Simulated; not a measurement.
**SnH2+ (doublet): one geometry, many settings at angle H2–Sn1–H3 = 104.1°**

What do other methods and options give for SnH2+ (doublet) at this geometry, and how long do they take?

Program: an electronic-structure code, Gaussian basis. Level of theory: the settings change from run to run. These are calculated values, not measurements.

15 further runs of the same task are left out: 9 that didn't finish, 6 set aside as unsound or not needed.

### 1 The system

The geometry derives from a PBE0/def2-TZVP stationary point (not a proven minimum). One angle is set to the value named; bond lengths are kept. No spin-orbit coupling is included. Elements past krypton take def2 core potentials.

3 atoms, charge 1, spin multiplicity 2.

Atoms are counted from 1 here; the program's logs count them from 0.

Bond lengths: Sn1–H2 1.655 Å, Sn1–H3 1.655 Å. Angles: H2–Sn1–H3 104.1°.

### 2 BCCD(T) on ROHF/def2-SVP

The input, in.yaml:

```yaml
crystal:
  periodic: [false, false, false]
  atoms:
    - {symbol: Sn, position_ang: [-0.016999, 0.000000, 0.000000]}
    - {symbol: H, position_ang: [1.001028, 0.000000, -1.305362]}
    - {symbol: H, position_ang: [1.001028, 0.000000, 1.305362]}
basis:
  gaussian: {orbitals: def2-SVP}
total_charge: 1
magnetization: {spin_polarized: false, initial_magnetization: 1}
correlation: {method: bccd_t, electrons: outside_noble_gas}
scf: {lower_state_search: off}
output: {forces: true}
```

On the command line:

```sh
dft run in.yaml --threads 1 --pin off --events-out ev --progress --plain --max-ram 2393MiB
```

Output, shortened:

```text
Functional definition: HF
  name "HF"
  cite "Fock, Z. Phys. 61, 126 (1930) doi:10.1007/BF01340294"
  parent pbe
[...]
444 factors; integrals over basis functions are off by at most 4.6e-4 eV
[...]
mean field -5828.14239104 eV, -214.1802824141 hartree, gradient 2.7e-6 eV, S^2 0.750000; 0 other end points of the search recorded, 0 dependent functions left out
9 core orbitals not correlated: weight in the atoms' cores, before any rotation towards them, 0.998 or more for the frozen orbitals, at most 0.001 for the correlated occupied ones
reference -5828.14239104 eV, -214.1802824141 hartree; 3, 2 occupied and 24, 25 virtual orbitals, 444 factors
second order -1.48706058 eV of doubles, -0.02663917 eV of singles
cycle   1  -1.86753072 eV  change   -3.5e-1 eV  update   5.0e-2
[...]
cycle  11  -2.02626714 eV  change   -4.3e-7 eV  update   6.0e-7
perturbative correction -0.03362347 eV, -0.0012356396 hartree
[...]
Total energy: -5830.20228165 eV, -214.2559819976 hartree
Atom 0 at    -0.016999     0.000000     0.000000 Å, force    -0.732727    -0.000000     0.000000 eV/Å
Atom 1 at     1.001028     0.000000    -1.305362 Å, force     0.366363     0.000000    -1.297126 eV/Å
Atom 2 at     1.001028     0.000000     1.305362 Å, force     0.366363     0.000000     1.297126 eV/Å
Dipole moment:    -0.059667     0.000000    -0.000000 e Å
Checks for a lower state left out: starts, cluster_reference, orbital_swaps, neighbouring_geometries, increment
```

Run time: 2.5 s. Hardware: 1 thread of AMD EPYC, shared host.

From the report: correlation -2.0599 eV; largest double amplitude 0.05.

### 3 BCCD on UHF/def2-TZVP

The input, in.yaml:

```yaml
crystal:
  periodic: [false, false, false]
  atoms:
    - {symbol: Sn, position_ang: [-0.016999, 0.000000, 0.000000]}
    - {symbol: H, position_ang: [1.001028, 0.000000, -1.305362]}
    - {symbol: H, position_ang: [1.001028, 0.000000, 1.305362]}
basis:
  gaussian: {orbitals: def2-TZVP}
total_charge: 1
magnetization: {spin_polarized: true, initial_magnetization: 1}
correlation: {method: bccd, electrons: outside_noble_gas, diis_vectors: 12}
scf: {lower_state_search: off}
```

Launched as before.

Output, shortened:

```text
Functional definition: HF
  name "HF"
  cite "Fock, Z. Phys. 61, 126 (1930) doi:10.1007/BF01340294"
  parent pbe
[...]
582 factors; integrals over basis functions are off by at most 4.3e-4 eV
[...]
mean field -5828.42142515 eV, -214.1905367282 hartree, gradient 1.7e-6 eV, S^2 0.760795; 0 other end points of the search recorded, 0 dependent functions left out
9 core orbitals not correlated: weight in the atoms' cores, before any rotation towards them, 0.998 or more for the frozen orbitals, at most 0.001 for the correlated occupied ones
reference -5828.42142515 eV, -214.1905367282 hartree; 3, 2 occupied and 50, 51 virtual orbitals, 582 factors
second order -1.69453883 eV of doubles, -0.00000000 eV of singles
cycle   1  -2.04442239 eV  change   -3.5e-1 eV  update   5.0e-2
[...]
cycle  10  -2.20435910 eV  change   -5.3e-6 eV  update   2.8e-6
Total energy: -5830.62578425 eV, -214.2715454310 hartree
Checks for a lower state left out: stability, starts, cluster_reference, orbital_swaps, neighbouring_geometries, increment
```

It took 3.3 s on 1 thread of AMD EPYC, shared host.

From the report: ⟨S²⟩ of the determinant 0.761 (pure doublet: 0.75); correlation -2.2044 eV; largest double amplitude 0.05.

### 4 MRCISD+Q(1,2)/def2-SVP

The input, in.yaml:

```yaml
crystal:
  periodic: [false, false, false]
  atoms:
    - {symbol: Sn, position_ang: [-0.016999, 0.000000, 0.000000]}
    - {symbol: H, position_ang: [1.001028, 0.000000, -1.305362]}
    - {symbol: H, position_ang: [1.001028, 0.000000, 1.305362]}
basis:
  gaussian: {orbitals: def2-SVP}
total_charge: 1
magnetization: {spin_polarized: false, initial_magnetization: 1}
correlation: {method: fic_mrcisd_q, electrons: outside_noble_gas, active_space: {window: {electrons: 1, orbitals: 2}}}
```

Launched as before.

Output, shortened:

```text
Functional definition: HF
  name "HF"
  cite "Fock, Z. Phys. 61, 126 (1930) doi:10.1007/BF01340294"
  parent pbe
[...]
444 factors; integrals over basis functions are off by at most 4.6e-4 eV
[...]
mean field -5828.14239104 eV, -214.1802824141 hartree, gradient 2.7e-6 eV, S^2 0.750000; 0 other end points of the search recorded, 0 dependent functions left out
reference -5828.14239104 eV, -214.1802824141 hartree; 12, 11 occupied and 24, 25 virtual orbitals, 444 factors
state -5828.14239104 eV, -214.1802824141 hartree
contracted CI cycle   1: correlation 0.00000000 eV, 0.0000000000 hartree, residual 9.94e0 eV
contracted CI cycle   2: correlation -1.90533715 eV, -0.0700198489 hartree, residual 1.67e0 eV
contracted CI cycle   3: correlation -1.97152147 eV, -0.0724520776 hartree, residual 4.55e-1 eV
contracted CI cycle   4: correlation -1.97678337 eV, -0.0726454490 hartree, residual 1.56e-1 eV
contracted CI cycle   5: correlation -1.97734329 eV, -0.0726660257 hartree, residual 5.14e-2 eV
contracted CI cycle   6: correlation -1.97740366 eV, -0.0726682442 hartree, residual 1.70e-2 eV
contracted CI cycle   7: correlation -1.97740899 eV, -0.0726684400 hartree, residual 4.34e-3 eV
contracted CI cycle   8: correlation -1.97740934 eV, -0.0726684529 hartree, residual 9.44e-4 eV
state -5828.14239104 eV, -214.1802824141 hartree; corrected -5830.23019486 eV, -214.2570077890 hartree
WARN: 1 active orbitals are nearly empty or full. The corrections depend on them more than the energy does, and are more stable in an active space without them
Total energy: -5830.23019486 eV, -214.2570077890 hartree
```

Wall time 1.6 s (1 thread of AMD EPYC, shared host).

From the report: 1 determinant; active occupations 1.00, 0.00. The report marks this result as in doubt.

### 5 CCSD(T) on ROHF/def2-SVP

Edit in.yaml of step 4 so:

```diff
@@ -10,2 +10,4 @@
 magnetization: {spin_polarized: false, initial_magnetization: 1}
-correlation: {method: fic_mrcisd_q, electrons: outside_noble_gas, active_space: {window: {electrons: 1, orbitals: 2}}}
+correlation: {method: ccsd_t, electrons: outside_noble_gas}
+accuracy: high
+scf: {omitted_lower_state_checks: [cluster_reference]}
```

Same command.

Output, shortened:

```text
Functional definition: HF
  name "HF"
  cite "Fock, Z. Phys. 61, 126 (1930) doi:10.1007/BF01340294"
  parent pbe
[...]
827 factors; integrals over basis functions are off by at most 2.7e-9 eV
[...]
mean field -5828.14244286 eV, -214.1802843184 hartree, gradient 5.8e-8 eV, S^2 0.750000; 0 other end points of the search recorded, 0 dependent functions left out
9 core orbitals not correlated: weight in the atoms' cores, before any rotation towards them, 0.998 or more for the frozen orbitals, at most 0.001 for the correlated occupied ones
reference -5828.14244286 eV, -214.1802843184 hartree; 3, 2 occupied and 24, 25 virtual orbitals, 827 factors
second order -1.48707363 eV of doubles, -0.02663922 eV of singles
cycle   1  -1.85830926 eV  change   -3.4e-1 eV  update   5.0e-2
[...]
cycle  19  -2.02601812 eV  change  -6.0e-10 eV  update  5.6e-10
perturbative correction -0.03355011 eV, -0.0012329439 hartree
Total energy: -5830.20201109 eV, -214.2559720548 hartree
Checks for a lower state left out: cluster_reference
```

Run time: 2.1 s. Hardware: 1 thread of AMD EPYC, shared host.

From the report: correlation -2.0596 eV; T1 0.022; largest double amplitude 0.05.

### 6 CCSD(T) on UHF/def2-mTZVP

The input, in.yaml:

```yaml
crystal:
  periodic: [false, false, false]
  atoms:
    - {symbol: Sn, position_ang: [-0.016999, 0.000000, 0.000000]}
    - {symbol: H, position_ang: [1.001028, 0.000000, -1.305362]}
    - {symbol: H, position_ang: [1.001028, 0.000000, 1.305362]}
basis:
  gaussian: {orbitals: def2-mTZVP}
total_charge: 1
magnetization: {spin_polarized: true, initial_magnetization: 1}
correlation: {method: ccsd_t, electrons: valence, diis_vectors: 1}
output: {forces: true}
```

The command is unchanged.

Output, shortened:

```text
Functional definition: HF
  name "HF"
  cite "Fock, Z. Phys. 61, 126 (1930) doi:10.1007/BF01340294"
  parent pbe
[...]
504 factors; integrals over basis functions are off by at most 2.1e-4 eV
[...]
mean field -5828.20286849 eV, -214.1825049192 hartree, gradient 2.1e-6 eV, S^2 0.760060; 1 other end points of the search recorded, 0 dependent functions left out
determinant -5828.20286849 eV, -214.1825049192 hartree, with singles and doubles -5831.44805985 eV, -214.3017635021 hartree
determinant -5825.49966541 eV, -214.0831640382 hartree, with singles and doubles -5829.12935588 eV, -214.2165527028 hartree
4 core orbitals not correlated: weight in the atoms' cores, before any rotation towards them, 1.000 or more for the frozen orbitals, at most 0.000 for the correlated occupied ones
reference -5828.20286849 eV, -214.1825049192 hartree; 8, 7 occupied and 30, 31 virtual orbitals, 504 factors
second order -2.75551051 eV of doubles, -0.00000000 eV of singles
cycle   1  -3.24551458 eV  change   -1.0e-1 eV  update   1.4e-2
[...]
cycle  12  -3.25702011 eV  change    5.3e-7 eV  update   9.5e-7
perturbative correction -0.08075251 eV, -0.0029676002 hartree
[...]
Total energy: -5831.54064112 eV, -214.3051658008 hartree
Atom 0 at    -0.016999     0.000000     0.000000 Å, force    -0.819244     0.000000    -0.000000 eV/Å
Atom 1 at     1.001028     0.000000    -1.305362 Å, force     0.409622    -0.000000    -1.327559 eV/Å
Atom 2 at     1.001028     0.000000     1.305362 Å, force     0.409622     0.000000     1.327559 eV/Å
Dipole moment:    -0.022452     0.000000     0.000000 e Å
```

Run time: 7.5 s. Hardware: 1 thread of AMD EPYC, shared host.

From the report: ⟨S²⟩ of the determinant 0.760 (pure doublet: 0.75); correlation -3.3378 eV; T1 0.012; largest double amplitude 0.05.

### 7 CCSDT on ROHF/def2-SVP

The input, in.yaml:

```yaml
crystal:
  periodic: [false, false, false]
  atoms:
    - {symbol: Sn, position_ang: [-0.016999, 0.000000, 0.000000]}
    - {symbol: H, position_ang: [1.001028, 0.000000, -1.305362]}
    - {symbol: H, position_ang: [1.001028, 0.000000, 1.305362]}
basis:
  gaussian: {orbitals: def2-SVP}
total_charge: 1
magnetization: {spin_polarized: false, initial_magnetization: 1}
correlation: {method: ccsdt, electrons: outside_noble_gas}
accuracy: high
```

The command is unchanged.

Output, shortened:

```text
Functional definition: HF
  name "HF"
  cite "Fock, Z. Phys. 61, 126 (1930) doi:10.1007/BF01340294"
  parent pbe
[...]
827 factors; integrals over basis functions are off by at most 2.7e-9 eV
[...]
mean field -5828.14244286 eV, -214.1802843184 hartree, gradient 5.8e-8 eV, S^2 0.750000; 1 other end points of the search recorded, 0 dependent functions left out
[...]
determinant -5828.14244286 eV, -214.1802843184 hartree, with singles and doubles -5830.16902185 eV, -214.2547597225 hartree
determinant -5825.32862513 eV, -214.0768784238 hartree, with singles and doubles -5827.77227881 eV, -214.1666810402 hartree
9 core orbitals not correlated: weight in the atoms' cores, before any rotation towards them, 0.998 or more for the frozen orbitals, at most 0.001 for the correlated occupied ones
reference -5828.14244286 eV, -214.1802843184 hartree; 3, 2 occupied and 24, 25 virtual orbitals, 827 factors
second order -1.48707363 eV of doubles, -0.02663922 eV of singles
cycle   1  -1.85830914 eV  change   -3.4e-1 eV  update   5.2e-2
[...]
cycle  21  -2.07228812 eV  change   1.5e-10 eV  update  8.8e-11
Total energy: -5830.21473098 eV, -214.2564395022 hartree
```

It took 4.6 s on 1 thread of AMD EPYC, shared host.

From the report: correlation -2.0723 eV; T1 0.022; largest double amplitude 0.05.

### 8 CASSCF(1,5)/def2-SVP

Edit in.yaml of step 7 so:

```diff
@@ -10,3 +10,4 @@
 magnetization: {spin_polarized: false, initial_magnetization: 1}
-correlation: {method: ccsdt, electrons: outside_noble_gas}
+correlation: {active_space: {window: {electrons: 1, orbitals: 5}}}
 accuracy: high
+output: {forces: true}
```

Same command.

Output, shortened:

```text
Functional definition: HF
  name "HF"
  cite "Fock, Z. Phys. 61, 126 (1930) doi:10.1007/BF01340294"
  parent pbe
[...]
827 factors; integrals over basis functions are off by at most 2.7e-9 eV
[...]
mean field -5828.14244286 eV, -214.1802843184 hartree, gradient 5.8e-8 eV, S^2 0.750000; 0 other end points of the search recorded, 0 dependent functions left out
reference -5828.14244286 eV, -214.1802843184 hartree; 12, 11 occupied and 24, 25 virtual orbitals, 827 factors
state -5828.14244286 eV, -214.1802843184 hartree
[...]
Total energy: -5828.14244286 eV, -214.1802843184 hartree
Atom 0 at    -0.016999     0.000000     0.000000 Å, force    -0.135720    -0.000000     0.000000 eV/Å
Atom 1 at     1.001028     0.000000    -1.305362 Å, force     0.067860     0.000000    -1.047809 eV/Å
Atom 2 at     1.001028     0.000000     1.305362 Å, force     0.067860     0.000000     1.047809 eV/Å
Dipole moment:    -0.097539     0.000000    -0.000000 e Å
```

Run time: 2.2 s. Hardware: 1 thread of AMD EPYC, shared host.

From the report: 5 determinants; active occupations 1.00, 0.00, 0.00, 0.00, 0.00. With so small a space the active step adds no correlation: the energy is the mean field's.

### 9 CASSCF(1,4)/def2-SVP

The input, in.yaml:

```yaml
crystal:
  periodic: [false, false, false]
  atoms:
    - {symbol: Sn, position_ang: [-0.016999, 0.000000, 0.000000]}
    - {symbol: H, position_ang: [1.001028, 0.000000, -1.305362]}
    - {symbol: H, position_ang: [1.001028, 0.000000, 1.305362]}
basis:
  gaussian: {orbitals: def2-SVP, point_charges: [{charge: -1.00, position_ang: [3.690, 0.927, 0.653]}]}
total_charge: 1
magnetization: {spin_polarized: false, initial_magnetization: 1}
correlation: {active_space: {window: {electrons: 1, orbitals: 4}, states: [{multiplicity: 2, weights: [0.5, 0.5, 1, 1]}]}}
output: {forces: true}
```

Same command.

Output, shortened:

```text
Functional definition: HF
  name "HF"
  cite "Fock, Z. Phys. 61, 126 (1930) doi:10.1007/BF01340294"
  parent pbe
[...]
768 factors; integrals over basis functions are off by at most 1.4e-7 eV
[...]
mean field -5831.87888217 eV, -214.3175959304 hartree, gradient 5.5e-7 eV, S^2 0.750000; 0 other end points of the search recorded, 0 dependent functions left out
reference -5831.87888217 eV, -214.3175959304 hartree; 12, 11 occupied and 24, 25 virtual orbitals, 768 factors
state -5831.77122885 eV, -214.3136397436 hartree
state -5829.13146000 eV, -214.2166300277 hartree
state -5824.29312409 eV, -214.0388244628 hartree
state -5823.16544196 eV, -213.9973829089 hartree
[...]
Total energy: -5825.96997016 eV, -214.1004474191 hartree
Atom 0 at    -0.016999     0.000000     0.000000 Å, force     0.697988     0.243941     0.107774 eV/Å
Atom 1 at     1.001028     0.000000    -1.305362 Å, force     0.122941     0.003160    -2.906485 eV/Å
Atom 2 at     1.001028     0.000000     1.305362 Å, force     0.248173     0.029108     2.956740 eV/Å
Dipole moment:     0.087539     0.047084     0.075524 e Å
```

Wall time 2 s (1 thread of AMD EPYC, shared host).

From the report: 4 determinants; active occupations (of the averaged states) 0.33, 0.33, 0.17, 0.17.

### 10 BCCD on ROHF/def2-mTZVP

The input, in.yaml:

```yaml
crystal:
  periodic: [false, false, false]
  atoms:
    - {symbol: Sn, position_ang: [-0.016999, 0.000000, 0.000000]}
    - {symbol: H, position_ang: [1.001028, 0.000000, -1.305362]}
    - {symbol: H, position_ang: [1.001028, 0.000000, 1.305362]}
basis:
  gaussian: {orbitals: def2-mTZVP}
total_charge: 1
magnetization: {spin_polarized: false, initial_magnetization: 1}
correlation: {method: bccd, electrons: all}
output: {forces: true}
```

Launched as before.

Output, shortened:

```text
Functional definition: HF
  name "HF"
  cite "Fock, Z. Phys. 61, 126 (1930) doi:10.1007/BF01340294"
  parent pbe
[...]
504 factors; integrals over basis functions are off by at most 2.1e-4 eV
[...]
mean field -5828.13804296 eV, -214.1801226251 hartree, gradient 6.1e-6 eV, S^2 0.750000; 1 other end points of the search recorded, 0 dependent functions left out
[...]
determinant -5828.13804296 eV, -214.1801226251 hartree, with singles and doubles -5832.42248373 eV, -214.3375729192 hartree
determinant -5825.32057450 eV, -214.0765825689 hartree, with singles and doubles -5830.10374640 eV, -214.2523608938 hartree
reference -5828.13804296 eV, -214.1801226251 hartree; 12, 11 occupied and 30, 31 virtual orbitals, 504 factors
second order -3.80775207 eV of doubles, -0.03460964 eV of singles
cycle   1  -4.27724642 eV  change   -1.6e-1 eV  update   1.7e-2
[...]
cycle  10  -4.28566132 eV  change    2.4e-7 eV  update   9.7e-7
[...]
Total energy: -5832.42370429 eV, -214.3376177737 hartree
Atom 0 at    -0.016999     0.000000     0.000000 Å, force    -0.786065     0.000000     0.000000 eV/Å
Atom 1 at     1.001028     0.000000    -1.305362 Å, force     0.393032     0.000000    -1.315998 eV/Å
Atom 2 at     1.001028     0.000000     1.305362 Å, force     0.393032    -0.000000     1.315998 eV/Å
Dipole moment:    -0.026466    -0.000000     0.000000 e Å
```

Run time: 14 s. Hardware: 1 thread of AMD EPYC, shared host; peak memory 0.25 GiB.

From the report: correlation -4.2857 eV; largest double amplitude 0.05.

### 11 All runs side by side

Where basis and cores are those of an earlier FCI/def2-SVP run (-5830.2136 eV), and the state is the same kind, the miss against it is given. † marks a result that the program doubts.

```tsv
level	correlated	functions	energy (eV)	from FCI (meV)	time
BCCD(T) on ROHF/def2-SVP	outside noble gas	36	-5830.2023	11.3	2.5 s
BCCD on UHF/def2-TZVP	outside noble gas	62	-5830.6258		3.3 s
MRCISD+Q(1,2)/def2-SVP †	outside noble gas	36	-5830.2302	-16.6	1.6 s
CCSD(T) on ROHF/def2-SVP	outside noble gas	36	-5830.2020	11.6	2.1 s
CCSD(T) on UHF/def2-mTZVP	valence	42	-5831.5406		7.5 s
CCSDT on ROHF/def2-SVP	outside noble gas	36	-5830.2147	-1.1	4.6 s
CASSCF(1,5)/def2-SVP		36	-5828.1424	2071.2	2.2 s
CASSCF(1,4)/def2-SVP (mean of several states, beside a point charge)		36	-5825.9700		2 s
BCCD on ROHF/def2-mTZVP	all	42	-5832.4237		14 s
```

### 12 Outcome

```
quantity                            value
    runs                                9
quickest  MRCISD+Q(1,2)/def2-SVP †, 1.6 s
 slowest    BCCD on ROHF/def2-mTZVP, 14 s
```

In words: Total energies in different bases, with other cores or another treatment of relativity can't be set against each other. BCCD on ROHF/def2-mTZVP took 9 times as long as MRCISD+Q(1,2)/def2-SVP †; the jobs differ in more than the method. Among the correlated runs with a miss given, it spans -17 to +12 meV. Hartree-Fock, CASSCF and CASCI lack dynamic correlation by design.
